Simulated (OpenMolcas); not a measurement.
# Pm³⁺ among point charges: CASSCF levels and susceptibility

Aim: the splitting of the states of Pm³⁺ in the field of 8 point charges, its lowest levels with spin-orbit coupling and its magnetic susceptibility.

Method: state-averaged CASSCF, spin-orbit coupling by RASSI with atomic mean-field integrals. Code: OpenMolcas 26.06.

**1. The system**

```
Species                           : Pm³⁺ (promethium, Z = 61, 58 electrons)
Basis                             : ANO-RCC-VDZP [7s6p4d2f1g], 68 functions
Scalar Hamiltonian                : DKH2, point nucleus
Inactive shells                   : 1s 2s 2p 3s 3p 3d 4s 4p 4d 5s 5p
Active space                      : 4 electrons in 7 orbitals (4f)
Some configurations of this space : 4f4
Orbitals                          : optimised for the highest spin of each parity, averaged over all roots
```

The outer shells:

4f4
```
4f [↑ ][↑ ][↑ ][↑ ][  ][  ][  ]
```


The work runs as a chain of OpenMolcas steps in one folder; each step below is one input file. Labels, J, g values, rates, χT and fits are worked out afterwards by a script from the matrices that RASSI stores.

**2. Basis and integrals**

a.inp reads:

```
&GATEWAY
Coord
1

Pm 0.0 0.0 0.0
Basis=ANO-RCC-VDZP
Group=NoSym
NoMove
AngMom=0.0 0.0 0.0
AMFI
XField
8 Angstrom 0
2.331573 0.965769 1.584757 -2.000000
-0.965769 2.331573 1.584757 -2.000000
-2.331573 -0.965769 1.584757 -2.000000
0.965769 -2.331573 1.584757 -2.000000
2.331573 -0.965769 -1.584757 -2.000000
0.965769 2.331573 -1.584757 -2.000000
-2.331573 0.965769 -1.584757 -2.000000
-0.965769 -2.331573 -1.584757 -2.000000
&SEWARD
```

Started as:

```console
OMP_NUM_THREADS=1 MOLCAS_MEM=2252 MOLCAS_PROJECT=a pymolcas a.inp > a.log
```

What it wrote:

```text
Basis set label: PM.ANO-RCC...7S6P4D2F1G.

      Electronic valence basis set:
      ------------------
      Associated Effective Charge  61.000000 au
      Associated Actual Charge     61.000000 au
      Nuclear Model: Point charge

      Shell  nPrim  nBasis  Cartesian Spherical Contaminant
         s      25       7        X
         p      22       6        X
         d      15       4                 X
         f      11       2                 X
         g       4       1                 X
                  Relativistic Douglas-Kroll-Hess integrals:
                    - DKH order of Hamiltonian: 2
                    - DKH order of Properties : 0
                  Atomic mean-field integrals
```

**3. CASSCF: quintets, 35 roots**

a.inp reads:

```
&RASSCF
FileOrb=start.orb
Symmetry=1
Spin=5
nActEl=4 0 0
Inactive=27
Ras2=7
CIRoot=35 35 1
SDav=35
CIMx=300
Iter=120 100
PrWF=0.3
OrbListing=Nothing
MaxOrb=0
>>> COPY $Project.JobIph JOB001
```

start.orb holds the contracted functions of the basis, ordered by shell, or the orbitals of the step before.

What it wrote:

```text
Wave function specifications:
      -----------------------------

      Number of closed shell electrons          54
      Number of electrons in active shells       4
      Max number of holes in RAS1 space          0
      Max nr of electrons in RAS3 space          0
      Number of inactive orbitals               27
      Number of active orbitals                  7
      Number of secondary orbitals              34
      Spin quantum number                      2.0
      State symmetry                             1
Orbital specifications:
      -----------------------

      Symmetry species                           1
                                                 a
      Frozen orbitals                            0
      Inactive orbitals                         27
      Active orbitals                            7
      RAS1 orbitals                              0
      RAS2 orbitals                              7
      RAS3 orbitals                              0
      Secondary orbitals                        34
      Deleted orbitals                           0
      Number of basis functions                 68
      Number of CSFs                            35
      Number of root(s) required                35
      Iter CI   SX   CI       RASSCF       Energy    max ROT     max BLB   max BLB  Level Ln srch  Step   QN
          iter iter root      energy       change     param      element    value   shift minimum  type update
 Nr of preliminary CI iterations:   1
      Total energies have been shifted. Add               -10000.00 au
        1   1    8    0   -19.20777949    0.00E+00  -9.75E-02   26  41 1 -2.89E-01*  0.20   0.00    SX    NO
        2   1    9    0   -19.32993789   -1.22E-01* -5.00E-02   21  45 1 -1.18E-01*  0.55   0.00    SX    NO
        3   1    8    0   -19.34998125   -2.00E-02* -1.67E-02   22  46 1  4.09E-02*  0.42   0.00    SX    NO
        4   1    8    0   -19.35259427   -2.61E-03* -8.47E-03   21  45 1 -1.82E-02*  0.47   0.00    SX    NO
        5   1    7    0   -19.35310318   -5.09E-04* -2.25E-03   22  46 1  7.82E-03*  0.45   0.71    QN   YES
        6   1    6    0   -19.35321182   -1.09E-04* -2.17E-04   26  38 1  7.92E-04*  0.46   1.02    QN   YES
        7   1    6    0   -19.35321257   -7.48E-07* -9.94E-05   26  38 1  2.54E-04*  0.46   1.46    LS   YES
        8   1    5    0   -19.35321265   -8.17E-08* -1.91E-05   18  42 1 -8.70E-05   0.46   1.00    QN   YES
        9   1    5    0   -19.35321266   -1.29E-08*  8.81E-06   27  31 1 -1.79E-05   0.46   1.10    QN   YES
       10   1    4    0   -19.35321267   -4.64E-10  -4.72E-06   27  31 1 -7.01E-06   0.46   1.23    QN   YES
      Convergence after 10 iterations
       11   1    4    0   -19.35321267   -3.82E-11  -4.72E-06   27  31 1 -1.21E-06   0.46   1.23    QN   YES
      Natural orbitals and occupation numbers for root  1
      sym 1:   0.499985   0.500026   0.500015   1.000000   0.499985   0.499974   0.500015
      Natural orbitals and occupation numbers for root  2
      sym 1:   0.500015   0.499974   0.499985   1.000000   0.500015   0.500026   0.499985
      Natural orbitals and occupation numbers for root  3
      sym 1:   0.500000   0.500000   1.000000   0.000000   1.000000   0.500000   0.500000
::    RASSCF root number  1 Total energy: -10019.42309326
::    RASSCF root number  2 Total energy: -10019.42309326
::    RASSCF root number  3 Total energy: -10019.42259752
::    RASSCF root number  4 Total energy: -10019.42259752
::    RASSCF root number  5 Total energy: -10019.42226776
::    RASSCF root number  6 Total energy: -10019.42222914
::    RASSCF root number  7 Total energy: -10019.42222903
::    RASSCF root number  8 Total energy: -10019.42222392
::    RASSCF root number  9 Total energy: -10019.42222392
::    RASSCF root number 10 Total energy: -10019.42213233
::    RASSCF root number 11 Total energy: -10019.42213233
::    RASSCF root number 12 Total energy: -10019.42209511
::    RASSCF root number 13 Total energy: -10019.42209511
::    RASSCF root number 14 Total energy: -10019.35384687
::    RASSCF root number 15 Total energy: -10019.35361818
::    RASSCF root number 16 Total energy: -10019.35361818
::    RASSCF root number 17 Total energy: -10019.35322911
::    RASSCF root number 18 Total energy: -10019.35300323
::    RASSCF root number 19 Total energy: -10019.35300323
::    RASSCF root number 20 Total energy: -10019.35282061
::    RASSCF root number 21 Total energy: -10019.35282061
::    RASSCF root number 22 Total energy: -10019.31401166
::    RASSCF root number 23 Total energy: -10019.31401166
::    RASSCF root number 24 Total energy: -10019.31381045
::    RASSCF root number 25 Total energy: -10019.31381045
::    RASSCF root number 26 Total energy: -10019.31353589
::    RASSCF root number 27 Total energy: -10019.31353589
::    RASSCF root number 28 Total energy: -10019.31342366
::    RASSCF root number 29 Total energy: -10019.31341798
::    RASSCF root number 30 Total energy: -10019.31341793
```

**4. Reference wave functions, triplets, 162 roots**

a.inp reads:

```
&RASSCF
FileOrb=start.orb
Symmetry=1
Spin=3
nActEl=4 0 0
Inactive=27
Ras2=7
CIRoot=162 162 1
SDav=210
CIMx=300
Iter=120 100
PrWF=0.3
OrbListing=Nothing
MaxOrb=0
CIOnly
>>> COPY $Project.JobIph JOB002
```

What it wrote:

```text
Wave function specifications:
      -----------------------------

      Number of closed shell electrons          54
      Number of electrons in active shells       4
      Max number of holes in RAS1 space          0
      Max nr of electrons in RAS3 space          0
      Number of inactive orbitals               27
      Number of active orbitals                  7
      Number of secondary orbitals              34
      Spin quantum number                      1.0
      State symmetry                             1
Orbital specifications:
      -----------------------

      Symmetry species                           1
                                                 a
      Frozen orbitals                            0
      Inactive orbitals                         27
      Active orbitals                            7
      RAS1 orbitals                              0
      RAS2 orbitals                              7
      RAS3 orbitals                              0
      Secondary orbitals                        34
      Deleted orbitals                           0
      Number of basis functions                 68
      Number of CSFs                           210
      Number of root(s) required               162
      Iter CI   SX   CI       RASSCF       Energy    max ROT     max BLB   max BLB  Level Ln srch  Step   QN
          iter iter root      energy       change     param      element    value   shift minimum  type update
 Nr of preliminary CI iterations:   1
        1   1    0    0-10019.25907128    0.00E+00   0.00E+00   29  54 1 -7.19E-03*  0.00   0.00    SX    NO
      Natural orbitals and occupation numbers for root  1
      sym 1:   0.547656   0.587624   0.591598   0.586481   0.591598   0.547388   0.547656
      Natural orbitals and occupation numbers for root  2
      sym 1:   0.547656   0.547388   0.591598   0.587624   0.591598   0.586481   0.547656
      Natural orbitals and occupation numbers for root  3
      sym 1:   0.504094   0.568997   0.573475   0.601440   0.609682   0.568997   0.573316
::    RASSCF root number  1 Total energy: -10019.33993571
::    RASSCF root number  2 Total energy: -10019.33993571
::    RASSCF root number  3 Total energy: -10019.33993493
::    RASSCF root number  4 Total energy: -10019.33993493
::    RASSCF root number  5 Total energy: -10019.33993012
::    RASSCF root number  6 Total energy: -10019.33993012
::    RASSCF root number  7 Total energy: -10019.33992727
::    RASSCF root number  8 Total energy: -10019.33991394
::    RASSCF root number  9 Total energy: -10019.33991371
::    RASSCF root number 10 Total energy: -10019.33985713
::    RASSCF root number 11 Total energy: -10019.33985713
::    RASSCF root number 12 Total energy: -10019.33974944
::    RASSCF root number 13 Total energy: -10019.33974944
::    RASSCF root number 14 Total energy: -10019.33956966
::    RASSCF root number 15 Total energy: -10019.33956966
::    RASSCF root number 16 Total energy: -10019.31792367
::    RASSCF root number 17 Total energy: -10019.31792367
::    RASSCF root number 18 Total energy: -10019.31697038
::    RASSCF root number 19 Total energy: -10019.31697011
::    RASSCF root number 20 Total energy: -10019.31655709
::    RASSCF root number 21 Total energy: -10019.31653073
::    RASSCF root number 22 Total energy: -10019.31653073
::    RASSCF root number 23 Total energy: -10019.31651841
::    RASSCF root number 24 Total energy: -10019.31651841
::    RASSCF root number 25 Total energy: -10019.31645703
::    RASSCF root number 26 Total energy: -10019.31645703
::    RASSCF root number 27 Total energy: -10019.30883664
::    RASSCF root number 28 Total energy: -10019.30883663
::    RASSCF root number 29 Total energy: -10019.30823370
::    RASSCF root number 30 Total energy: -10019.30823370
```

CIOnly: the orbitals of an earlier block are kept, and only the CI is solved.

**5. CASSCF: singlets, 162 roots**

a.inp reads:

```
&RASSCF
FileOrb=start.orb
Symmetry=1
Spin=1
nActEl=4 0 0
Inactive=27
Ras2=7
CIRoot=162 162 1
SDav=196
CIMx=300
Iter=120 100
PrWF=0.3
OrbListing=Nothing
MaxOrb=0
CIOnly
>>> COPY $Project.JobIph JOB003
```

What it wrote:

```text
Wave function specifications:
      -----------------------------

      Number of closed shell electrons          54
      Number of electrons in active shells       4
      Max number of holes in RAS1 space          0
      Max nr of electrons in RAS3 space          0
      Number of inactive orbitals               27
      Number of active orbitals                  7
      Number of secondary orbitals              34
      Spin quantum number                      0.0
      State symmetry                             1
Orbital specifications:
      -----------------------

      Symmetry species                           1
                                                 a
      Frozen orbitals                            0
      Inactive orbitals                         27
      Active orbitals                            7
      RAS1 orbitals                              0
      RAS2 orbitals                              7
      RAS3 orbitals                              0
      Secondary orbitals                        34
      Deleted orbitals                           0
      Number of basis functions                 68
      Number of CSFs                           196
      Number of root(s) required               162
      Iter CI   SX   CI       RASSCF       Energy    max ROT     max BLB   max BLB  Level Ln srch  Step   QN
          iter iter root      energy       change     param      element    value   shift minimum  type update
 Nr of preliminary CI iterations:   1
        1   1    0    0-10019.18931325    0.00E+00   0.00E+00   31  56 1 -1.27E-02*  0.00   0.00    SX    NO
      Natural orbitals and occupation numbers for root  1
      sym 1:   0.427815   0.670877   0.415487   0.971643   0.415487   0.670877   0.427815
      Natural orbitals and occupation numbers for root  2
      sym 1:   0.477651   0.643070   0.213254   0.902554   0.407429   0.621344   0.734697
      Natural orbitals and occupation numbers for root  3
      sym 1:   0.213254   0.621344   0.734697   0.902554   0.477651   0.643070   0.407429
::    RASSCF root number  1 Total energy: -10019.28999144
::    RASSCF root number  2 Total energy: -10019.28997717
::    RASSCF root number  3 Total energy: -10019.28997717
::    RASSCF root number  4 Total energy: -10019.28992765
::    RASSCF root number  5 Total energy: -10019.28992765
::    RASSCF root number  6 Total energy: -10019.28982448
::    RASSCF root number  7 Total energy: -10019.28982448
::    RASSCF root number  8 Total energy: -10019.28964399
::    RASSCF root number  9 Total energy: -10019.28964381
::    RASSCF root number 10 Total energy: -10019.28936950
::    RASSCF root number 11 Total energy: -10019.28936950
::    RASSCF root number 12 Total energy: -10019.28901273
::    RASSCF root number 13 Total energy: -10019.28901273
::    RASSCF root number 14 Total energy: -10019.28863634
::    RASSCF root number 15 Total energy: -10019.28863634
::    RASSCF root number 16 Total energy: -10019.28837994
::    RASSCF root number 17 Total energy: -10019.28837994
::    RASSCF root number 18 Total energy: -10019.27460649
::    RASSCF root number 19 Total energy: -10019.27460649
::    RASSCF root number 20 Total energy: -10019.27427439
::    RASSCF root number 21 Total energy: -10019.27427439
::    RASSCF root number 22 Total energy: -10019.27403848
::    RASSCF root number 23 Total energy: -10019.26396964
::    RASSCF root number 24 Total energy: -10019.26396917
::    RASSCF root number 25 Total energy: -10019.26253995
::    RASSCF root number 26 Total energy: -10019.26247476
::    RASSCF root number 27 Total energy: -10019.26247476
::    RASSCF root number 28 Total energy: -10019.26244356
::    RASSCF root number 29 Total energy: -10019.26244356
::    RASSCF root number 30 Total energy: -10019.26228708
```

CIOnly: the orbitals of an earlier block are kept, and only the CI is solved.

(Continued in part 2 of 2.)

Cost: the OpenMolcas run behind this needed 70 s of wall time on one thread (processor not recorded).
